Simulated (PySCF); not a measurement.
# TPSS/def2-TZVP (core potential) run of IBr (iodine monobromide)

What is the vertical singlet–triplet gap of IBr (iodine monobromide) at TPSS/def2-TZVP (core potential)? 

The calculation is run with PySCF 2.14.0.

2 further runs of the same task are left out: 2 set aside as unsound or not needed.

**What was measured.**

NIST CCCBDB quotes, for the gas: dipole moment 0.74 D.

The runs below are set against these values where they give the same quantity.

## 1. The structure to begin with

IBr: 2 atoms, total charge 0, spin state singlet. As SMILES, `BrI`. The coordinates come from a PBE0-D4/def2-TZVP relaxation.

Bond lengths: Br1–I2 2.464 Å.

## 2. The energy at TPSS/def2-TZVP (core potential)

File input.py:

```python
from pyscf import gto, dft

system = gto.M(
    atom='''
Br   0.000000   0.000000  -0.002890
I    0.000000   0.000000   2.460860
''',
    basis='def2-tzvp',
    ecp={'I': 'def2-svp'},
    max_memory=1860,
    verbose=3,
    spin=0,
)

mf = dft.RKS(system, xc='tpss')
mf.conv_tol = 1e-10
mf.grids.level = 5
mf.kernel()
if not mf.converged:
    mf = mf.newton().run(mf.mo_coeff, mf.mo_occ)

energy = mf.e_tot
print('Final energy', energy)
```

Command:

```sh
$ OMP_NUM_THREADS=1 python input.py
```

Output:

```text
converged SCF energy = -2871.66830810483
Final energy -2871.668308104833
```

It took 29 s on 1 thread of Arm Neoverse N1, shared host; peak memory 0.5 GiB.

## 3. The triplet

File input.xyz:

```xyz
2
BrI
Br     0.000000     0.000000    -0.002890
I      0.000000     0.000000     2.460860
```

File run.py:

```python
from pyscf import gto, dft

molecule = gto.M(
    atom='input.xyz',
    verbose=3,
    max_memory=1860,
    spin=2,
    basis='def2-tzvp',
    ecp={'I': 'def2-svp'},
)

mf = dft.UKS(molecule, xc='tpss')
mf.grids.level = 5
mf.conv_tol = 1e-10
mf.kernel()
if not mf.converged:
    mf = mf.newton().run(mf.mo_coeff, mf.mo_occ)

e_final = mf.e_tot
print('E = %.10f Eh' % e_final)
```

Command:

```sh
$ OMP_NUM_THREADS=1 python run.py
```

Output:

```text
WARN: HOMO -0.61906294174658 >= LUMO -0.62359013724077

WARN: HOMO -0.0863544378071356 >= LUMO -0.0938174175865498

WARN: HOMO -0.133949934270967 >= LUMO -0.175352725836971

WARN: HOMO -0.157718103810797 >= LUMO -0.207269857379965

WARN: HOMO -0.175714540077037 >= LUMO -0.234062522173395

WARN: HOMO -0.173541103533292 >= LUMO -0.231746161327433

WARN: HOMO -0.170709665324598 >= LUMO -0.231234831178275

WARN: HOMO -0.172296066336816 >= LUMO -0.231767511663517

WARN: HOMO -0.171374845236183 >= LUMO -0.230173308028338

WARN: HOMO -0.17143836525004 >= LUMO -0.230091984203567

WARN: HOMO -0.171469981857809 >= LUMO -0.23013929005574

WARN: HOMO -0.171463462277814 >= LUMO -0.230137319732344

WARN: HOMO -0.171459810551541 >= LUMO -0.230133658360275

WARN: HOMO -0.1714610217636 >= LUMO -0.230135065572706

WARN: HOMO -0.171461276480092 >= LUMO -0.230135423223067

WARN: HOMO -0.171461126061373 >= LUMO -0.230135331048952

converged SCF energy = -2871.59769004604  <S^2> = 2.0029304  2S+1 = 3.0019529
E = -2871.5976900460 Eh
```

Wall time 65 s (1 thread of Arm Neoverse N1, shared host); peak memory 0.52 GiB.

## 4. What came out

Level: TPSS/def2-TZVP (core potential).

```
                                        quantity           value
                           singlet: total energy  -2871.66831 Eh
                          singlet: dipole moment          0.67 D
                            singlet: HOMO energy        -6.58 eV
                            singlet: LUMO energy        -4.34 eV
                          singlet: HOMO–LUMO gap         2.24 eV
                           triplet: total energy  -2871.59769 Eh
                          triplet: dipole moment          0.72 D
     triplet: HOMO energy (highest over α and β)        -4.67 eV
                                   triplet: ⟨S²⟩           2.003
vertical energy of the triplet above the singlet        1.922 eV
```

In words: At this shape the triplet lies 1.92 eV (185 kJ/mol) above the singlet. At TPSS/def2-TZVP: The measured dipole moment is 0.74 D (NIST CCCBDB); the computed value is 0.07 D (9 %) too low.
